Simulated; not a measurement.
**Li13In3: a trial structure relaxed**

Where does Li13In3 go from the start given, structure listed in a database for this formula (Fd-3m, No. 227)?

Computed with an electronic-structure code (DFT PBE, scalar-relativistic, plane waves, PAW, unless a step's input says otherwise).

**1. The system as given**

It takes space group Fd-3m (No. 227, cubic). The conventional cell has a = 13.216 Å, b = 13.216 Å, c = 13.216 Å, α = 90.00°, β = 90.00°, γ = 90.00°. Li (site symmetry -43m) is surrounded by 4 Li at 2.73 Å and 4 In at 2.86 Å. Around Li (site symmetry -3m) lie 6 Li at 2.84 Å and 2 In at 2.86 Å. Li (site symmetry 3m) has 7 Li at 2.73 to 2.89 Å and 1 In at 2.99 Å as nearest neighbours. Around Li (site symmetry 2mm) lie 11 Li at 2.84 to 3.35 Å and 3 In at 2.89 to 3.26 Å. In (site symmetry -43m) has 14 Li at 2.86 to 3.26 Å as nearest neighbours. In (site symmetry -3m) has 14 Li at 2.86 to 3.23 Å as nearest neighbours.

Structure file:

```
Li In
1.0
     0.00000    6.60789    6.60789
     6.60789    0.00000    6.60789
     6.60789    6.60789    0.00000
Li In
26 6
Cartesian
  6.6079 6.6079 6.6079
  9.9118 9.9118 9.9118
  1.6520 1.6520 1.6520
  1.6520 4.9559 4.9559
  4.9559 1.6520 4.9559
  4.9559 4.9559 1.6520
  11.4881 11.4881 11.4881
  5.0316 8.1842 8.1842
  8.1842 5.0316 8.1842
  8.1842 8.1842 5.0316
  8.3356 11.4881 8.3356
  8.3356 8.3356 11.4881
  11.4881 8.3356 8.3356
  5.0316 5.0316 5.0316
  6.6079 9.9536 6.6079
  6.5661 3.3039 3.3039
  0.0418 3.3039 3.3039
  3.3039 0.0418 3.3039
  3.3039 3.3039 6.5661
  3.3039 3.3039 0.0418
  6.6079 6.6079 9.9536
  9.9536 6.6079 6.6079
  3.2622 6.6079 6.6079
  6.6079 6.6079 3.2622
  3.3039 6.5661 3.3039
  6.6079 3.2622 6.6079
  0.0000 0.0000 0.0000
  3.3039 3.3039 3.3039
  8.2599 8.2599 8.2599
  8.2599 4.9559 4.9559
  4.9559 8.2599 4.9559
  4.9559 4.9559 8.2599
```

**2. Probe: one point at the start**

Input file input.yaml:

```yaml
crystal:
  lattice:
    - [0.0, 6.6078906907, 6.6078906907]
    - [6.6078906907, 0.0, 6.6078906907]
    - [6.6078906907, 6.6078906907, 0.0]
  atoms:
    - { symbol: Li, position: [0.5, 0.5, 0.5] }
    - { symbol: Li, position: [0.75, 0.75, 0.75] }
    - { symbol: Li, position: [0.125, 0.125, 0.125] }
    - { symbol: Li, position: [0.625, 0.125, 0.125] }
    - { symbol: Li, position: [0.125, 0.625, 0.125] }
    - { symbol: Li, position: [0.125, 0.125, 0.625] }
    - { symbol: Li, position: [0.86927176, 0.86927176, 0.86927176] }
    - { symbol: Li, position: [0.85781528, 0.38072824, 0.38072824] }
    - { symbol: Li, position: [0.38072824, 0.85781528, 0.38072824] }
    - { symbol: Li, position: [0.38072824, 0.38072824, 0.85781528] }
    - { symbol: Li, position: [0.86927176, 0.39218472, 0.86927176] }
    - { symbol: Li, position: [0.86927176, 0.86927176, 0.39218472] }
    - { symbol: Li, position: [0.39218472, 0.86927176, 0.86927176] }
    - { symbol: Li, position: [0.38072824, 0.38072824, 0.38072824] }
    - { symbol: Li, position: [0.75316137, 0.24683863, 0.75316137] }
    - { symbol: Li, position: [0.00316137, 0.49683863, 0.49683863] }
    - { symbol: Li, position: [0.49683863, 0.00316137, 0.00316137] }
    - { symbol: Li, position: [0.00316137, 0.49683863, 0.00316137] }
    - { symbol: Li, position: [0.49683863, 0.49683863, 0.00316137] }
    - { symbol: Li, position: [0.00316137, 0.00316137, 0.49683863] }
    - { symbol: Li, position: [0.75316137, 0.75316137, 0.24683863] }
    - { symbol: Li, position: [0.24683863, 0.75316137, 0.75316137] }
    - { symbol: Li, position: [0.75316137, 0.24683863, 0.24683863] }
    - { symbol: Li, position: [0.24683863, 0.24683863, 0.75316137] }
    - { symbol: Li, position: [0.49683863, 0.00316137, 0.49683863] }
    - { symbol: Li, position: [0.24683863, 0.75316137, 0.24683863] }
    - { symbol: In, position: [0.0, 0.0, 0.0] }
    - { symbol: In, position: [0.25, 0.25, 0.25] }
    - { symbol: In, position: [0.625, 0.625, 0.625] }
    - { symbol: In, position: [0.125, 0.625, 0.625] }
    - { symbol: In, position: [0.625, 0.125, 0.625] }
    - { symbol: In, position: [0.625, 0.625, 0.125] }
basis:
  ecutwfc: 420
kpoints:
  mp_grid: { grid: [4, 4, 4] }
hamiltonian:
  xc: pbe
scf:
  occupations: { method: gaussian, width: 0.1 }
  lower_state_search: "off"
output:
  forces: true
  stress: true
  eigenvalues: true
```

On the command line:

```bash
$ dft run input.yaml --threads 1 --pin off --max-ram 2560MiB --backend cpu --events-out ev --progress --plain --runs-dir out
```

What it wrote, shortened:

```text
[...]
SCF converged after 7 iterations
Free energy (F): -38915.880930 eV
[...]
E sigma→0 (E₀):  -38915.876784 eV
Entropy (-TS):   -0.008292 eV (-0.259 meV/atom)
Fermi energy:    3.956022 eV
[...]
--- Forces (eV/Å), atoms counted from 1 ---
  atom   1  Li     0.00000000     0.00000000     0.00000000
  atom   2  Li     0.00000000    -0.00000000     0.00000000
  atom   3  Li     0.00000000     0.00000000     0.00000000
  atom   4  Li     0.00000000    -0.00000000     0.00000000
  atom   5  Li     0.00000000    -0.00000000     0.00000000
  atom   6  Li     0.00000000    -0.00000000     0.00000000
  atom   7  Li     0.00903815     0.00903815     0.00903815
  atom   8  Li    -0.00903815     0.00903815     0.00903815
[...]
--- Stress (GPa, compression-positive) ---
        0.311483       0.000000       0.000000
        0.000000       0.311483      -0.000000
        0.000000       0.000000       0.311483
  P = ⅓ Tr σ = 0.3115 GPa (3.115 kbar)
--- Band table (eV; the first three rows and the last of 8) ---
[...]
```

Wall time 44 s (1 thread of Arm Neoverse V1, shared host); peak memory 1 GiB.

From the probe: pressure 0.3 GPa, largest force 0.02 eV/Å, gap on this mesh none (metal). The gap decides the next run's mesh: 6×6×6 points.

**3. Full relaxation**

input.yaml, as its differences from that of step 2:

```diff
@@ -41,3 +41,3 @@
 kpoints:
-  mp_grid: { grid: [4, 4, 4] }
+  mp_grid: { grid: [6, 6, 6] }
 hamiltonian:
@@ -46,3 +46,2 @@
   occupations: { method: gaussian, width: 0.1 }
-  lower_state_search: "off"
 output:
@@ -51 +50,6 @@
   eigenvalues: true
+relax:
+  adjacent_minimum: "off"
+  f_tol: 0.01
+  max_steps: 80
+  cell: { stress_tol: 0.05 }
```

On the command line:

```bash
$ dft run input.yaml --threads 1 --pin off --max-ram 2560MiB --backend cpu --events-out ev --progress --plain --runs-dir out
```

What it wrote:

```text
Warning: RAYON_NUM_THREADS=1 ignored (pool sized by the plan → 1); use --threads N
Engine: dft, aarch64-unknown-linux-gnu
Pseudopotentials: kind: paw
Pseudopotential: Li, paw, valence charge 3, recommended cutoff 420 eV (normal), Li.paw
Pseudopotential: In, paw, valence charge 13, recommended cutoff 420 eV (normal), In.paw
Functional definition: PBE
  parameter kappa = 0.804
  parameter beta = 0.06672455060314922
  exchange = pbe_x(kappa = kappa, mu = beta*pi^2/3)
  correlation = pbe_c(beta = beta)
Crystal: 32 atoms, lattice volume = 577.057 Å³
Basis set: ecut = 420 eV, 11191 PW (Γ), exchange–correlation on 128×128×128 points (8 copies of the dense FFT grid, shifted against one another)
Bands: 110, of which v1, the nominal top of the filled ones, is band 78 counted from 1 (77 counted from 0)
Symmetry: 48 space group operations
Space group: Fd-3m (ITA 227), of the structure as read, at distance tolerance 8.3e-5 Å
k-points: 16 of 216
Non-local potential: Li, projectors of the file, l = 0: 3, l = 1: 2, l = 2: 1
Non-local potential: In, projectors of the file, l = 0: 2, l = 1: 2, l = 2: 2, l = 3: 2
PAW form: soft (Blöchl's): semilocal exchange-correlation on the pseudo side does not see the compensation charge
PAW one-centre angular grid: Li, 110 points (default); XC on 64 Gauss nodes
PAW one-centre angular grid: In, 590 points (default); XC on 64 Gauss nodes
Initial density: superposition of atomic densities (neutral atoms: chi_scale 0, normalization atom), corrected by the library's trained network
Initial wavefunctions: pseudopotential atomic-orbital guess
Functional: x = pbe(κ = 0.804, μ = 0.2195149727645171), c = pbe(β = 0.06672455060314922)
SCF iter   1: F=—  HF=-38915.866499 eV  |F-HF|=—  |Δ(HF+E_count)|=         —  Δρ=1.90e-3  dr2=1.13e-1  ethr=1.77e-3  ⟨swp⟩=9.8  Hψ=9056  notcnv=0  defer=76
preconditioner: auto → Kerker (q_TF=auto, 2.194 Å⁻¹)  [metal: Δε(μ)=0.033 eV  Ē_g=12.223 eV  σ=0.100 eV  W_gap=0.18  n_scr=112 (ndim 8)  ℏωp=15.8 eV  f_vac=0.000  D(μ)=6.30/eV (n_scr^D=26)]
SCF iter   2: F=—  HF=-38915.849214 eV  |F-HF|=—  |Δ(HF+E_count)|=   1.73e-2  Δρ=1.25e-3  dr2=5.36e-2  ethr=7.26e-5  ⟨swp⟩=1.0  Hψ=2032  notcnv=0  defer=85
SCF iter   3: F=—  HF=-38915.839215 eV  |F-HF|=—  |Δ(HF+E_count)|=   1.00e-2  Δρ=6.60e-4  dr2=3.31e-3  ethr=3.44e-5  ⟨swp⟩=2.0  Hψ=1620  notcnv=0  defer=85
SCF iter   4: F=—  HF=-38915.838228 eV  |F-HF|=—  |Δ(HF+E_count)|=   9.87e-4  Δρ=2.62e-4  dr2=4.02e-4  ethr=2.12e-6  ⟨swp⟩=2.0  Hψ=2210  notcnv=0  defer=85
SCF iter   5: F=—  HF=-38915.838162 eV  |F-HF|=—  |Δ(HF+E_count)|=   6.59e-5  Δρ=1.81e-4  dr2=1.57e-4  ethr=2.57e-7  ⟨swp⟩=2.0  Hψ=2205  notcnv=0  defer=85
SCF iter   6: F=—  HF=-38915.838108 eV  |F-HF|=—  |Δ(HF+E_count)|=   5.39e-5  Δρ=7.21e-5  dr2=2.46e-5  ethr=1.01e-7  ⟨swp⟩=2.0  Hψ=1953  notcnv=0  defer=85
SCF iter   7: F=—  HF=-38915.838286 eV  |F-HF|=—  |Δ(HF+E_count)|=   1.78e-4  Δρ=1.70e-5  dr2=1.33e-6  ethr=1.57e-8  ⟨swp⟩=2.0  Hψ=2261  notcnv=0  defer=85
SCF iter   8: F=-38915.838285 eV  HF=-38915.838285 eV  |F-HF|=7.47e-9  |Δ(HF+E_count)|=   5.67e-7  Δρ=1.49e-6  dr2=1.63e-8  ethr=6.41e-11  ⟨swp⟩=12.2  Hψ=10358  notcnv=0
SCF 1 converged in 8 iterations: F = -38915.838285 eV  dr2 = 1.63e-8
relax step   1: F+E_penalty+E_count = -38915.83828540 eV  Δ(F+E_penalty+E_count) = +0.000e0 eV  max|allowed force component| = 7.545e-3 eV/Å  Δτ_max = 0.0000 Å  P = +0.331 GPa  Ω = 577.057 Å³  (8 SCF iters, dr2 threshold 1.00e-7 eV, accepted)
[... 12 lines left out ...]
relax step   2: F+E_penalty+E_count = -38915.84534970 eV  Δ(F+E_penalty+E_count) = -7.064e-3 eV  max|allowed force component| = 1.120e-2 eV/Å  Δτ_max = 0.0080 Å  P = -0.097 GPa  Ω = 587.599 Å³  energy of the carried Pulay correction = -7.218e-4 eV  (5 SCF iters, dr2 threshold 2.73e-7 eV, accepted)
[... 10 lines left out ...]
relax step   3: F+E_penalty+E_count = -38915.84654917 eV  Δ(F+E_penalty+E_count) = -1.199e-3 eV  max|allowed force component| = 1.144e-3 eV/Å  Δτ_max = 0.0053 Å  P = -0.004 GPa  Ω = 585.452 Å³  energy of the carried Pulay correction = -5.766e-4 eV  (6 SCF iters, dr2 threshold 2.36e-8 eV, accepted)
[... 10 lines left out ...]
relax step   4: F+E_penalty+E_count = -38915.84710442 eV  Δ(F+E_penalty+E_count) = -5.552e-4 eV  max|allowed force component| = 1.144e-3 eV/Å  Δτ_max = 0.0000 Å  P = -0.004 GPa  Ω = 585.452 Å³  stress off target by 4.31e-3 GPa  SCF on the basis re-selected at this cell (its energy is not comparable with the rows above)  (5 SCF iters)
basis re-selected at this cell: Δ(F+E_penalty+E_count) = -5.552e-4 eV, ΔP = -0.000 GPa vs the last step (what re-selecting the basis moved, of the pressure what is left beyond the Pulay correction that the steps carried, after the strain that the cell walked since its last selection, with what the two solves' SCF thresholds leave and, on support functions, any second-order correction that the steps lacked; it is no measure of the basis error at this ecutwfc). This SCF's stress stands 4.31e-3 GPa from its target on what of the cell is left free (relax.cell.stress_tol is 5.00e-2 GPa) and its largest allowed force component is 1.14e-3 eV/Å (relax.f_tol is 1.00e-2 eV/Å): within both
SCF converged after 5 iterations
Free energy (F): -38915.847104 eV
Harris-Foulkes:  -38915.847104 eV  (|F-HF|=4.37e-11)
Internal energy: -38915.814392 eV  (E = F + TS)
E sigma→0 (E₀):  -38915.830748 eV
Entropy (-TS):   -0.032712 eV (-1.022 meV/atom)
Fermi energy:    3.876928 eV
--- Per-component energies (eV) ---
  E_band       = -2746.305237
  E_kinetic    = 2020.116920
  E_local      = -11863.814035  (includes V_loc(G=0)·N_el)
  E_nonlocal   = 1329.257707
  E_hartree    = 4427.817567
  E_xc         = -1566.462922
  E_vxc        = -949.748108  (∫ρ·V_xc dr)
  E_paw        = -25467.459195  (= ΣΔE_a)
  E_vpaw       = -2137.753560  (= ΣTr[D̂ρ^β])
  E_aug_tail   = 0.000608  (compensation charges beyond the density's cutoff)
  E_ewald      = -7795.271042
  E_smearing   = -0.032712  (= −TS)
  E_closure    = -0.000000  (closes the sum)
  Σ components = -38915.847104   (vs F -38915.847104, Δ=0.00e0)
--- Forces (eV/Å), atoms counted from 1 ---
  atom   1  Li     0.00000000    -0.00000000    -0.00000000
  atom   2  Li    -0.00000000     0.00000000     0.00000000
  atom   3  Li     0.00000000    -0.00000000    -0.00000000
  atom   4  Li    -0.00000000     0.00000000     0.00000000
  atom   5  Li    -0.00000000    -0.00000000     0.00000000
  atom   6  Li    -0.00000000     0.00000000    -0.00000000
  atom   7  Li     0.00114419     0.00114419     0.00114419
  atom   8  Li    -0.00114419     0.00114419     0.00114419
  atom   9  Li     0.00114419    -0.00114419     0.00114419
  atom  10  Li     0.00114419     0.00114419    -0.00114419
  atom  11  Li    -0.00114419     0.00114419    -0.00114419
  atom  12  Li    -0.00114419    -0.00114419     0.00114419
  atom  13  Li     0.00114419    -0.00114419    -0.00114419
  atom  14  Li    -0.00114419    -0.00114419    -0.00114419
  atom  15  Li     0.00000000    -0.00035672     0.00000000
  atom  16  Li     0.00035672    -0.00000000    -0.00000000
  atom  17  Li    -0.00035672    -0.00000000    -0.00000000
  atom  18  Li    -0.00000000    -0.00035672     0.00000000
  atom  19  Li     0.00000000    -0.00000000     0.00035672
  atom  20  Li     0.00000000     0.00000000    -0.00035672
  atom  21  Li    -0.00000000     0.00000000    -0.00035672
  atom  22  Li    -0.00035672     0.00000000     0.00000000
  atom  23  Li     0.00035672     0.00000000     0.00000000
  atom  24  Li    -0.00000000    -0.00000000     0.00035672
  atom  25  Li    -0.00000000     0.00035672    -0.00000000
  atom  26  Li     0.00000000     0.00035672     0.00000000
  atom  27  In    -0.00000000     0.00000000     0.00000000
  atom  28  In     0.00000000    -0.00000000    -0.00000000
  atom  29  In     0.00000000     0.00000000    -0.00000000
  atom  30  In    -0.00000000    -0.00000000     0.00000000
  atom  31  In    -0.00000000    -0.00000000    -0.00000000
  atom  32  In     0.00000000     0.00000000    -0.00000000
  max |Σ_I F_I| component: 5.96e-18 eV/Å
--- Stress (GPa, compression-positive) ---
       -0.004305      -0.000000       0.000000
        0.000000      -0.004305      -0.000000
        0.000000      -0.000000      -0.004305
  P = ⅓ Tr σ = -0.0043 GPa (-0.043 kbar)
--- Band table (eV; the first three rows and the last of 16) ---
  k-point 0: bands = ["-42.6297", "-42.6293", "-42.6293", "-42.6293", "-42.4209", "-42.4170", "-42.4170", "-42.4170", "-42.4156", "-42.4151", "-42.4151", "-42.4151", "-42.3803", "-42.3803", "-42.3790", "-42.3790", "-42.3790", "-42.3779", "-42.3779", "-42.3773", "-42.3773", "-42.3773", "-42.3767", "-42.3758", "-42.2204", "-42.2204", "-10.1248", "-10.1170", "-10.1170", "-10.1170", "-10.1006", "-10.1006", "-10.0975", "-10.0975", "-10.0975", "-10.0959", "-10.0959", "-10.0959", "-10.0940", "-10.0940", "-10.0940", "-10.0792", "-10.0792", "-10.0792", "-10.0791", "-10.0791", "-10.0780", "-10.0780", "-10.0599", "-10.0599", "-10.0599", "-10.0563", "-10.0563", "-10.0563", "-10.0538", "-10.0538", "-2.2916", "-1.3625", "-1.3032", "-1.1676", "-1.1676", "-1.1676", "1.3615", "1.3615", "1.3615", "1.3787", "1.9221", "1.9221", "1.9221", "2.0815", "2.0815", "3.0660", "3.0660", "3.0660", "3.4440", "3.4440", "3.4440", "4.9496", "5.2543", "5.2543", "5.2543", "5.8981", "5.8981", "5.8981", "5.9509", "5.9509", "5.9570", "5.9570", "5.9570", "6.2161", "6.2161", "6.2161", "6.5184", "6.5184", "6.5574", "6.5574", "6.5574", "6.8978", "6.8978", "6.8978", "7.1457", "7.1457", "7.1457", "7.4012", "7.4012", "7.8817", "8.4474", "9.2653", "9.2653", "9.2653"]
[... 3 lines left out ...]
--- Relaxed structure (3 steps of the walk, 3 accepted, 1 SCFs on fresh bases) ---
  F+E_penalty+E_count = -38915.84710442 eV   max|allowed force component| = 1.144e-3 eV/Å   (the final SCF, on the basis selected at the relaxed cell)
  cell:  # Å, volume = 585.4522 Å³
    - [3.917067250288484e-34, 6.639781944955065, 6.639781944955065]
    - [6.639781944955065, 1.4012273090462871e-34, 6.639781944955065]
    - [6.639781944955065, 6.639781944955065, -3.1846075205597374e-36]
  atoms:
    - { symbol: Li, position: [0.49999999999999994, 0.49999999999999994, 0.49999999999999994] }
    - { symbol: Li, position: [0.75, 0.75, 0.75] }
    - { symbol: Li, position: [0.12499999999999999, 0.12499999999999999, 0.12499999999999999] }
    - { symbol: Li, position: [0.6250000000000001, 0.125, 0.12499999999999994] }
    - { symbol: Li, position: [0.125, 0.6250000000000001, 0.12499999999999994] }
    - { symbol: Li, position: [0.12499999999999999, 0.12499999999999999, 0.6250000000000001] }
    - { symbol: Li, position: [0.8696399517659402, 0.8696399517659402, 0.8696399517659402] }
    - { symbol: Li, position: [0.8589198552978208, 0.38036004823405967, 0.38036004823405967] }
    - { symbol: Li, position: [0.38036004823405967, 0.8589198552978208, 0.38036004823405967] }
    - { symbol: Li, position: [0.38036004823405967, 0.38036004823405967, 0.8589198552978208] }
    - { symbol: Li, position: [0.8696399517659402, 0.3910801447021791, 0.8696399517659403] }
    - { symbol: Li, position: [0.8696399517659402, 0.8696399517659402, 0.3910801447021791] }
    - { symbol: Li, position: [0.3910801447021791, 0.8696399517659402, 0.8696399517659403] }
    - { symbol: Li, position: [0.38036004823405967, 0.38036004823405967, 0.38036004823405967] }
    - { symbol: Li, position: [0.7529583449565032, 0.24704165504349673, 0.7529583449565032] }
    - { symbol: Li, position: [0.0029583449565032116, 0.49704165504349673, 0.49704165504349673] }
    - { symbol: Li, position: [0.49704165504349673, 0.0029583449565032394, 0.0029583449565032394] }
    - { symbol: Li, position: [0.0029583449565032394, 0.49704165504349673, 0.0029583449565032394] }
    - { symbol: Li, position: [0.49704165504349673, 0.49704165504349673, 0.0029583449565032116] }
    - { symbol: Li, position: [0.00295834495650324, 0.00295834495650324, 0.4970416550434967] }
    - { symbol: Li, position: [0.7529583449565032, 0.7529583449565032, 0.24704165504349673] }
    - { symbol: Li, position: [0.24704165504349673, 0.7529583449565032, 0.7529583449565032] }
    - { symbol: Li, position: [0.7529583449565032, 0.24704165504349668, 0.24704165504349668] }
    - { symbol: Li, position: [0.2470416550434967, 0.2470416550434967, 0.7529583449565032] }
    - { symbol: Li, position: [0.49704165504349673, 0.0029583449565032116, 0.49704165504349673] }
    - { symbol: Li, position: [0.24704165504349668, 0.7529583449565032, 0.24704165504349668] }
    - { symbol: In, position: [3.0764417399813717e-21, 1.1280286379931264e-20, 1.0254805799936722e-21] }
    - { symbol: In, position: [0.24999999999999997, 0.24999999999999997, 0.24999999999999997] }
    - { symbol: In, position: [0.625, 0.625, 0.625] }
    - { symbol: In, position: [0.1250000000000001, 0.625, 0.625] }
    - { symbol: In, position: [0.625, 0.1250000000000001, 0.625] }
    - { symbol: In, position: [0.625, 0.625, 0.1250000000000001] }
```

It took 7.9 min on 1 thread of Arm Neoverse V1, shared host; peak memory 1.3 GiB.

Relaxation path:

| step | energy from step 1 (eV/cell) | largest force component (eV/Å) | pressure (GPa) | volume (Å³) |
| --- | --- | --- | --- | --- |
| 1 | 0.0000 | 0.0075 | 0.33 | 577.06 |
| 2 | -0.0071 | 0.0112 | -0.10 | 587.60 |
| 3 | -0.0083 | 0.0011 | 0.00 | 585.45 |
| 4 | -0.0088 | 0.0011 | 0.00 | 585.45 |

Step 1 is the start. Step 4 repeats the geometry before it on a plane-wave basis chosen anew for that cell, so its energy need not be comparable with the rows above.

|  | before | after | change |
| --- | --- | --- | --- |
| a (Å) | 9.345 | 9.390 | +0.5 % |
| b (Å) | 9.345 | 9.390 | +0.5 % |
| c (Å) | 9.345 | 9.390 | +0.5 % |
| volume (Å³/atom) | 18.03 | 18.30 | +1.5 % |
| shortest distance (Å) | 2.730 | 2.752 | +0.8 % |
| space group (0.01 Å) | Fd-3m | Fd-3m | same |

The run keeps the 48 symmetry operations of the start, so it could not have lowered the symmetry.

(Continued in part 2 of 2.)
